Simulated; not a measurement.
# CH7BOSi: single points with varied inputs

Aim: run CH7BOSi under a spread of inputs, and see what each costs and gives.

Program: an electronic-structure code, Gaussian basis. Level of theory: the settings change from run to run. These are calculated values, not measurements.

## Step 1: The relaxed structure

The structure was relaxed beforehand with PBE0-D4 in a triple-zeta def2 set.

SMILES `BCO[SiH3]`, 11 atoms, charge 0, spin multiplicity 1.

Atoms are counted from 1 here; the program's logs count them from 0.

Bond lengths: B1–C2 1.547 Å, B1–H5 1.197 Å, B1–H6 1.194 Å, C2–O3 1.414 Å, C2–H7 1.106 Å, C2–H8 1.106 Å, O3–Si4 1.643 Å, Si4–H9 1.481 Å, Si4–H10 1.491 Å, Si4–H11 1.491 Å. Angles: C2–B1–H5 117.4°, C2–B1–H6 122.2°, H5–B1–H6 120.5°, B1–C2–O3 115.4°, B1–C2–H7 107.4°, B1–C2–H8 107.4°, O3–C2–H7 111.1°, O3–C2–H8 111.1°, H7–C2–H8 103.6°, C2–O3–Si4 121.8°, O3–Si4–H9 106.7°, O3–Si4–H10 110.8°, O3–Si4–H11 110.8°, H9–Si4–H10 110.4°, H9–Si4–H11 110.4°, H10–Si4–H11 107.8°.

As a file:

```mol
CH7BOSi
  3D, bonds by distance, orders not assigned

 11 10  0  0  0  0  0  0  0  0999 V2000
   -0.9980    1.8774   -0.2865 B   0  0
   -0.1204    0.6117   -0.4353 C   0  0
   -0.1895   -0.3054    0.6391 O   0  0
    0.6811   -1.6992    0.6460 Si  0  0
   -0.9655    2.6777   -1.1762 H   0  0
   -1.6863    2.0643    0.6707 H   0  0
   -0.3979    0.1274   -1.3906 H   0  0
    0.9198    0.9477   -0.6059 H   0  0
    0.3607   -2.3940    1.9135 H   0  0
    2.1413   -1.4105    0.5663 H   0  0
    0.3201   -2.5540   -0.5206 H   0  0
  1  2  8  0
  2  3  8  0
  3  4  8  0
  1  5  8  0
  1  6  8  0
  2  7  8  0
  2  8  8  0
  4  9  8  0
  4 10  8  0
  4 11  8  0
M  END
```

## Step 2: r2SCAN50/6-31G*

Options: D3(BJ) dispersion, the search for lower states set to off.

in.yaml reads:

```yaml
crystal:
  periodic: [false, false, false]
  atoms:
    - {symbol: B, position_ang: [-0.998011, 1.877448, -0.286500]}
    - {symbol: C, position_ang: [-0.120384, 0.611724, -0.435345]}
    - {symbol: O, position_ang: [-0.189461, -0.305374, 0.639130]}
    - {symbol: Si, position_ang: [0.681063, -1.699227, 0.646046]}
    - {symbol: H, position_ang: [-0.965461, 2.677740, -1.176225]}
    - {symbol: H, position_ang: [-1.686259, 2.064304, 0.670733]}
    - {symbol: H, position_ang: [-0.397885, 0.127405, -1.390564]}
    - {symbol: H, position_ang: [0.919776, 0.947671, -0.605921]}
    - {symbol: H, position_ang: [0.360724, -2.394028, 1.913542]}
    - {symbol: H, position_ang: [2.141279, -1.410544, 0.566259]}
    - {symbol: H, position_ang: [0.320120, -2.554019, -0.520553]}
basis:
  gaussian: {orbitals: "6-31G*"}
hamiltonian: {xc: {name: r2SCAN50}, dispersion: d3bj}
scf: {lower_state_search: off}
```

Command:

```console
> dft run in.yaml --threads 2 --pin off --events-out ev --progress --plain --max-ram 4352MiB
```

Standard output:

```text
Warning: the engine holds no damping parameters fitted to this dispersion correction and functional, so the run takes those fitted to r2scan50 beside the three-body term, which d3bj leaves out (hamiltonian.dispersion, under Limitations)
Functional definition: r2SCAN50
  name "r2SCAN50"
  cite "Bursch, Neugebauer, Ehlert & Grimme, J. Chem. Phys. 156, 134105 (2022) doi:10.1063/5.0086040"
  cite "Furness, Kaplan, Ning, Perdew & Sun, J. Phys. Chem. Lett. 11, 8208 (2020) doi:10.1021/acs.jpclett.0c02405"
  cite "Furness, Kaplan, Ning, Perdew & Sun, J. Phys. Chem. Lett. 11, 9248 (2020) doi:10.1021/acs.jpclett.0c03077"
  parent r2scan
  parameter a = 0.5
  parameter k0 = 0.174
  parameter k1 = 0.065
  parameter a1 = 4.9479
  exchange = (1 - a)*r2scan_x(k0 = k0, k1 = k1, a1 = a1) + a*exact_x
  correlation = r2scan_c
these checks for a lower state are left out or cut short: stability, starts, cluster_reference, orbital_swaps, neighbouring_geometries, increment
801 factors; integrals over basis functions are off by at most 9.6e-4 eV
mean field evaluation 1: about -11744.3898 eV, gradient 3.5e1 eV
mean field evaluation 2: about -11744.1484 eV, gradient 3.8e1 eV
mean field evaluation 4: about -11746.6919 eV, gradient 1.2e0 eV
mean field evaluation 8: about -11747.2195 eV, gradient 1.2e-1 eV
mean field evaluation 16: about -11747.2197 eV, gradient 1.0e-5 eV
mean field -11747.21970726 eV, -431.7023616902 hartree, gradient 3.6e-6 eV, S^2 0.000000; 0 other end points of the search recorded, 0 dependent functions left out
reference -11747.21971299 eV, -431.7023619010 hartree; 20, 20 occupied and 58, 58 virtual orbitals, 801 factors
Total energy: -11747.28759591 eV, -431.7048565520 hartree
Checks for a lower state left out: stability, starts, cluster_reference, orbital_swaps, neighbouring_geometries, increment
```

It took 1.1 s on 2 threads of Intel Xeon Platinum 8488C, shared host.

## Step 3: BCCD(T)/def2-SVPD

Options: atoms shaken by 0.08 Å.

in.yaml reads:

```yaml
crystal:
  periodic: [false, false, false]
  atoms:
    - {symbol: B, position_ang: [-1.012938, 1.924767, -0.216747]}
    - {symbol: C, position_ang: [-0.221294, 0.566254, -0.466640]}
    - {symbol: O, position_ang: [-0.104690, -0.270404, 0.604411]}
    - {symbol: Si, position_ang: [0.700992, -1.484907, 0.708080]}
    - {symbol: H, position_ang: [-0.962359, 2.761930, -1.119393]}
    - {symbol: H, position_ang: [-1.665696, 2.201483, 0.739747]}
    - {symbol: H, position_ang: [-0.334675, 0.200430, -1.421007]}
    - {symbol: H, position_ang: [0.872683, 1.009753, -0.668654]}
    - {symbol: H, position_ang: [0.377196, -2.275980, 1.781676]}
    - {symbol: H, position_ang: [2.179231, -1.486283, 0.640522]}
    - {symbol: H, position_ang: [0.251682, -2.716643, -0.504058]}
basis:
  gaussian: {orbitals: def2-SVPD}
hamiltonian: {xc: {name: HF}}
correlation: {method: bccd_t}
```

Same command.

Standard output:

```text
Functional definition: HF
  name "HF"
  cite "Fock, Z. Phys. 61, 126 (1930) doi:10.1007/BF01340294"
  parent pbe
  exchange = exact_x
  correlation = 0
1405 factors; integrals over basis functions are off by at most 1.0e-3 eV
mean field evaluation 1: about -11702.3137 eV, gradient 3.1e1 eV
mean field evaluation 2: about -11702.4787 eV, gradient 3.1e1 eV
mean field evaluation 4: about -11704.9498 eV, gradient 3.9e0 eV
mean field evaluation 8: about -11705.0009 eV, gradient 1.3e-1 eV
mean field evaluation 16: about -11704.2836 eV, gradient 1.6e1 eV
mean field -11705.00100153 eV, -430.1508528714 hartree, gradient 1.7e-6 eV, S^2 0.000000; 0 other end points of the search recorded, 0 dependent functions left out
8 core orbitals not correlated: weight in the atoms' cores, before any rotation towards them, 1.000 or more for the frozen orbitals, at most 0.000 for the correlated occupied ones
reference -11705.00100153 eV, -430.1508528714 hartree; 12, 12 occupied and 123, 123 virtual orbitals, 1405 factors
second order -14.33795130 eV of doubles, -0.00000000 eV of singles
cycle   1  -15.32868026 eV  change   -9.9e-1 eV  update   9.4e-2
cycle   2  -15.77391635 eV  change   -4.5e-1 eV  update   3.0e-2
cycle   3  -15.87464405 eV  change   -1.0e-1 eV  update   1.5e-2
cycle   4  -15.86818972 eV  change    6.5e-3 eV  update   3.7e-3
cycle   5  -15.86488807 eV  change    3.3e-3 eV  update   1.4e-3
cycle   6  -15.86467021 eV  change    2.2e-4 eV  update   4.5e-4
cycle   7  -15.86446695 eV  change    2.0e-4 eV  update   1.6e-4
cycle   8  -15.86443496 eV  change    3.2e-5 eV  update   6.4e-5
cycle   9  -15.86445184 eV  change   -1.7e-5 eV  update   2.7e-5
perturbative correction -0.46854251 eV, -0.0172186195 hartree
Total energy: -11721.33399587 eV, -430.7510793426 hartree
```

It took 17 s on 2 threads of Intel Xeon Platinum 8488C, shared host; peak memory 1.4 GiB.

## Step 4: wB97/aug-pcseg-2

This run has atoms shaken by 0.08 Å.

in.yaml reads:

```yaml
crystal:
  periodic: [false, false, false]
  atoms:
    - {symbol: B, position_ang: [-0.949389, 1.932462, -0.244413]}
    - {symbol: C, position_ang: [-0.061196, 0.618782, -0.323838]}
    - {symbol: O, position_ang: [-0.166128, -0.509385, 0.782244]}
    - {symbol: Si, position_ang: [0.564436, -1.693273, 0.624823]}
    - {symbol: H, position_ang: [-0.934730, 2.600852, -1.220819]}
    - {symbol: H, position_ang: [-1.668596, 2.073122, 0.591669]}
    - {symbol: H, position_ang: [-0.422396, 0.173227, -1.297672]}
    - {symbol: H, position_ang: [1.007185, 0.843257, -0.437567]}
    - {symbol: H, position_ang: [0.369373, -2.285842, 1.932030]}
    - {symbol: H, position_ang: [2.230328, -1.357917, 0.470586]}
    - {symbol: H, position_ang: [0.176799, -2.697270, -0.475166]}
basis:
  gaussian: {orbitals: aug-pcseg-2}
hamiltonian: {xc: {name: wB97}}
output: {forces: true}
```

Same command.

Standard output:

```text
Functional definition: wB97
  name "wB97"
  cite "Chai & Head-Gordon, J. Chem. Phys. 128, 084106 (2008) doi:10.1063/1.2834918"
  cite "Becke, J. Chem. Phys. 107, 8554 (1997) doi:10.1063/1.475007"
  parameter omega = 0.4/bohr
  parameter cx1 = 1.13116
  parameter cx2 = -2.74915
  parameter cx3 = 12.0900
  parameter cx4 = -5.71642
  parameter css1 = -2.55352
  parameter css2 = 11.8926
  parameter css3 = -26.9452
  parameter css4 = 17.0927
  parameter cos1 = 3.99051
  parameter cos2 = -17.0066
  parameter cos3 = 1.07292
  parameter cos4 = 8.88211
  # The coefficients of nought are those of the uniform gas.
  exchange = spin_sum(e_x_unif_sr(omega)*poly(b97_u_x, 1, cx1, cx2, cx3, cx4)) + exact_x_lr(omega)
  correlation = spin_sum(e_c_pw_same_spin*poly(b97_u_same, 1, css1, css2, css3, css4))
      + integral(e_c_pw_opposite_spin*poly(b97_u_opposite, 1, cos1, cos2, cos3, cos4))
1360 factors; their error is unknown
828 factors; integrals over basis functions are off by at most 3.7e-5 eV
mean field evaluation 1: about -11746.1264 eV, gradient 4.9e1 eV
mean field evaluation 2: about -11746.0705 eV, gradient 5.2e1 eV
mean field evaluation 4: about -11750.4641 eV, gradient 2.0e0 eV
mean field evaluation 8: about -11750.4756 eV, gradient 7.4e-2 eV
mean field evaluation 16: about -11750.4243 eV, gradient 5.3e-5 eV
mean field -11750.42434991 eV, -431.8201301354 hartree, gradient 5.5e-5 eV, S^2 0.000000; 0 other end points of the search recorded, 0 dependent functions left out
the calculation of the forces begins
reference -11750.42432830 eV, -431.8201293414 hartree; 20, 20 occupied and 329, 329 virtual orbitals, 1360 factors
Total energy: -11750.42432830 eV, -431.8201293414 hartree
Atom 0 at    -0.949389     1.932462    -0.244413 Å, force     1.411592    -1.812789    -1.116817 eV/Å
Atom 1 at    -0.061196     0.618782    -0.323838 Å, force    -0.715540    -1.216180     0.606446 eV/Å
Atom 2 at    -0.166128    -0.509385     0.782244 Å, force    -7.783626    15.535512    -1.519130 eV/Å
Atom 3 at     0.564436    -1.693273     0.624823 Å, force     9.790979   -12.481919    -1.377879 eV/Å
Atom 4 at    -0.934730     2.600852    -1.220819 Å, force     0.233916     0.336492    -0.087180 eV/Å
Atom 5 at    -1.668596     2.073122     0.591669 Å, force    -1.488598     0.580407     1.795487 eV/Å
Atom 6 at    -0.422396     0.173227    -1.297672 Å, force     0.476256     0.009400     0.867731 eV/Å
Atom 7 at     1.007185     0.843257    -0.437567 Å, force    -0.094919    -0.178420    -0.001986 eV/Å
Atom 8 at     0.369373    -2.285842     1.932030 Å, force     0.162976    -0.901782     0.507834 eV/Å
Atom 9 at     2.230328    -1.357917     0.470586 Å, force    -2.184216    -0.544770    -0.044299 eV/Å
Atom 10 at     0.176799    -2.697270    -0.475166 Å, force     0.191181     0.674049     0.369794 eV/Å
Dipole moment:    -0.163386     0.477252    -0.356235 e Å
```

Run time: 16 s. Hardware: 2 threads of Intel Xeon Platinum 8488C, shared host; peak memory 1.1 GiB.

Largest force 17.443 eV/Å, dipole 2.97 D.

## Step 5: LC-wPBE/cc-pVTZ

Set apart from the defaults: atoms shaken by 0.08 Å, density fitting with def2-universal-jkfit, finite nuclei, high accuracy.

in.yaml reads:

```yaml
crystal:
  periodic: [false, false, false]
  atoms:
    - {symbol: B, position_ang: [-1.128578, 1.926721, -0.283946]}
    - {symbol: C, position_ang: [-0.108617, 0.658987, -0.443766]}
    - {symbol: O, position_ang: [-0.172719, -0.271892, 0.439753]}
    - {symbol: Si, position_ang: [0.660346, -1.777776, 0.648357]}
    - {symbol: H, position_ang: [-0.948352, 2.681143, -1.150141]}
    - {symbol: H, position_ang: [-1.643963, 2.105139, 0.649075]}
    - {symbol: H, position_ang: [-0.354280, 0.005418, -1.455431]}
    - {symbol: H, position_ang: [0.962487, 0.936492, -0.687288]}
    - {symbol: H, position_ang: [0.468484, -2.396520, 1.910517]}
    - {symbol: H, position_ang: [2.152531, -1.452049, 0.501047]}
    - {symbol: H, position_ang: [0.400819, -2.481343, -0.535453]}
basis:
  gaussian: {orbitals: cc-pVTZ, fitting: {mean_field: def2-universal-jkfit}, nuclear_model: gaussian}
hamiltonian: {xc: {name: LC-wPBE}}
accuracy: high
```

Launched as before.

Standard output:

```text
Functional definition: LC-wPBE
  name "LC-wPBE"
  cite "Vydrov & Scuseria, J. Chem. Phys. 125, 234109 (2006) doi:10.1063/1.2409292"
  cite "Heyd & Scuseria, J. Chem. Phys. 120, 7274 (2004) doi:10.1063/1.1668634"
  cite "Ernzerhof & Perdew, J. Chem. Phys. 109, 3313 (1998) doi:10.1063/1.476928"
  cite "Perdew, Burke & Ernzerhof, Phys. Rev. Lett. 77, 3865 (1996) doi:10.1103/PhysRevLett.77.3865"
  parent pbe
  parameter omega = 0.4/bohr
  exchange = pbe_x_sr(omega) + exact_x_lr(omega)
  correlation = pbe_c
481 factors; integrals over basis functions are off by at most 1.1e0 eV
481 factors; integrals over basis functions are off by at most 1.3e-4 eV
mean field evaluation 1: about -11743.2405 eV, gradient 4.5e1 eV
mean field evaluation 2: about -11742.8184 eV, gradient 5.1e1 eV
mean field evaluation 4: about -11746.9882 eV, gradient 1.6e0 eV
mean field evaluation 8: about -11746.9988 eV, gradient 9.2e-2 eV
mean field evaluation 16: about -11746.9989 eV, gradient 2.1e-5 eV
mean field -11746.99887145 eV, -431.6942461240 hartree, gradient 4.2e-8 eV, S^2 0.000000; 0 other end points of the search recorded, 0 dependent functions left out
reference -11746.99887145 eV, -431.6942461240 hartree; 20, 20 occupied and 202, 202 virtual orbitals, 481 factors
Total energy: -11746.99887145 eV, -431.6942461240 hartree
```

Wall time 4.4 s (2 threads of Intel Xeon Platinum 8488C, shared host); peak memory 0.45 GiB.

## Step 6: wPBEh/pcseg-2

Options: high accuracy.

in.yaml reads:

```yaml
crystal:
  periodic: [false, false, false]
  atoms:
    - {symbol: B, position_ang: [-0.998011, 1.877448, -0.286500]}
    - {symbol: C, position_ang: [-0.120384, 0.611724, -0.435345]}
    - {symbol: O, position_ang: [-0.189461, -0.305374, 0.639130]}
    - {symbol: Si, position_ang: [0.681063, -1.699227, 0.646046]}
    - {symbol: H, position_ang: [-0.965461, 2.677740, -1.176225]}
    - {symbol: H, position_ang: [-1.686259, 2.064304, 0.670733]}
    - {symbol: H, position_ang: [-0.397885, 0.127405, -1.390564]}
    - {symbol: H, position_ang: [0.919776, 0.947671, -0.605921]}
    - {symbol: H, position_ang: [0.360724, -2.394028, 1.913542]}
    - {symbol: H, position_ang: [2.141279, -1.410544, 0.566259]}
    - {symbol: H, position_ang: [0.320120, -2.554019, -0.520553]}
basis:
  gaussian: {orbitals: pcseg-2}
hamiltonian: {xc: {name: wPBEh}}
accuracy: high
output: {forces: true}
```

Launched as before.

Standard output:

```text
Functional definition: wPBEh
  name "wPBEh"
  cite "Heyd, Scuseria & Ernzerhof, J. Chem. Phys. 118, 8207 (2003) doi:10.1063/1.1564060"
  cite "Krukau, Vydrov, Izmaylov & Scuseria, J. Chem. Phys. 125, 224106 (2006) doi:10.1063/1.2404663"
  cite "Heyd & Scuseria, J. Chem. Phys. 120, 7274 (2004) doi:10.1063/1.1668634"
  cite "Ernzerhof & Perdew, J. Chem. Phys. 109, 3313 (1998) doi:10.1063/1.476928"
  cite "Perdew, Burke & Ernzerhof, Phys. Rev. Lett. 77, 3865 (1996) doi:10.1103/PhysRevLett.77.3865"
  parent pbe
  parameter a = 0.25
  parameter omega = 0.11/bohr
  exchange = wpbe_x - a*pbe_x_sr(omega) + a*exact_x_sr(omega)
  correlation = pbe_c
4101 factors; integrals over basis functions are off by at most 2.3e-8 eV
118 factors; integrals over basis functions are off by at most 2.5e-9 eV
mean field evaluation 1: about -11740.3619 eV, gradient 5.4e1 eV
mean field evaluation 2: about -11730.5081 eV, gradient 8.8e1 eV
mean field evaluation 4: about -11746.2512 eV, gradient 5.1e0 eV
mean field evaluation 8: about -11746.4821 eV, gradient 1.9e-1 eV
mean field evaluation 16: about -11746.4821 eV, gradient 1.2e-5 eV
mean field -11746.48214249 eV, -431.6752566850 hartree, gradient 8.8e-9 eV, S^2 0.000000; 0 other end points of the search recorded, 0 dependent functions left out
the calculation of the forces begins
reference -11746.48214753 eV, -431.6752568702 hartree; 20, 20 occupied and 202, 202 virtual orbitals, 4101 factors
Total energy: -11746.48214753 eV, -431.6752568702 hartree
Atom 0 at    -0.998011     1.877448    -0.286500 Å, force    -0.019176     0.036536    -0.004495 eV/Å
Atom 1 at    -0.120384     0.611724    -0.435345 Å, force     0.013350     0.010158    -0.035648 eV/Å
Atom 2 at    -0.189461    -0.305374     0.639130 Å, force     0.028299    -0.037740    -0.006699 eV/Å
Atom 3 at     0.681063    -1.699227     0.646046 Å, force    -0.015105     0.002912     0.021901 eV/Å
Atom 4 at    -0.965461     2.677740    -1.176225 Å, force    -0.002544    -0.017232     0.021530 eV/Å
Atom 5 at    -1.686259     2.064304     0.670733 Å, force     0.019714    -0.005260    -0.027697 eV/Å
Atom 6 at    -0.397885     0.127405    -1.390564 Å, force     0.011415     0.017807     0.033065 eV/Å
Atom 7 at     0.919776     0.947671    -0.605921 Å, force    -0.036894    -0.011634     0.004490 eV/Å
Atom 8 at     0.360724    -2.394028     1.913542 Å, force     0.012651     0.002252    -0.023679 eV/Å
Atom 9 at     2.141279    -1.410544     0.566259 Å, force    -0.019867    -0.007806     0.000324 eV/Å
Atom 10 at     0.320120    -2.554019    -0.520553 Å, force     0.008157     0.010005     0.016907 eV/Å
Dipole moment:     0.123421     0.007803    -0.214601 e Å
```

It took 22 s on 2 threads of Intel Xeon Platinum 8488C, shared host; peak memory 1.4 GiB.

Largest force 0.048 eV/Å, dipole 1.19 D.

## Step 7: HSE06/def2-SVPD

Set apart from the defaults: D4 dispersion.

Changes to in.yaml since step 6:

```diff
@@ -15,5 +15,3 @@
 basis:
-  gaussian: {orbitals: pcseg-2}
-hamiltonian: {xc: {name: wPBEh}}
-accuracy: high
-output: {forces: true}
+  gaussian: {orbitals: def2-SVPD}
+hamiltonian: {xc: {name: HSE06}, dispersion: d4}
```

The command is unchanged.

Standard output:

```text
Functional definition: HSE06
  name "HSE06"
  cite "Heyd, Scuseria & Ernzerhof, J. Chem. Phys. 118, 8207 (2003) doi:10.1063/1.1564060"
  cite "Krukau, Vydrov, Izmaylov & Scuseria, J. Chem. Phys. 125, 224106 (2006) doi:10.1063/1.2404663"
  cite "Heyd & Scuseria, J. Chem. Phys. 120, 7274 (2004) doi:10.1063/1.1668634"
  cite "Ernzerhof & Perdew, J. Chem. Phys. 109, 3313 (1998) doi:10.1063/1.476928"
  cite "Perdew, Burke & Ernzerhof, Phys. Rev. Lett. 77, 3865 (1996) doi:10.1103/PhysRevLett.77.3865"
  parent pbe
  parameter a = 0.25
  parameter omega = 0.11/bohr
  # The whole range is PBE's own exchange, as in plane waves. The composition of these papers is wPBEh.
  exchange = pbe_x - a*pbe_x_sr(omega) + a*exact_x_sr(omega)
  correlation = pbe_c
1206 factors; their error is unknown
182 factors; integrals over basis functions are off by at most 4.4e-7 eV
mean field evaluation 1: about -11733.4570 eV, gradient 4.7e1 eV
mean field evaluation 2: about -11724.5188 eV, gradient 8.2e1 eV
mean field evaluation 4: about -11738.0372 eV, gradient 4.0e0 eV
mean field evaluation 8: about -11738.0751 eV, gradient 2.7e-2 eV
mean field evaluation 16: about -11738.1327 eV, gradient 2.0e-5 eV
mean field -11738.13268795 eV, -431.3684198900 hartree, gradient 2.0e-5 eV, S^2 0.000000; 0 other end points of the search recorded, 0 dependent functions left out
reference -11738.13273619 eV, -431.3684216628 hartree; 20, 20 occupied and 123, 123 virtual orbitals, 1206 factors
Total energy: -11738.27568582 eV, -431.3736749649 hartree
```

Run time: 1.9 s. Hardware: 2 threads of Intel Xeon Platinum 8488C, shared host; peak memory 0.26 GiB.

[end of part 1 of 2]
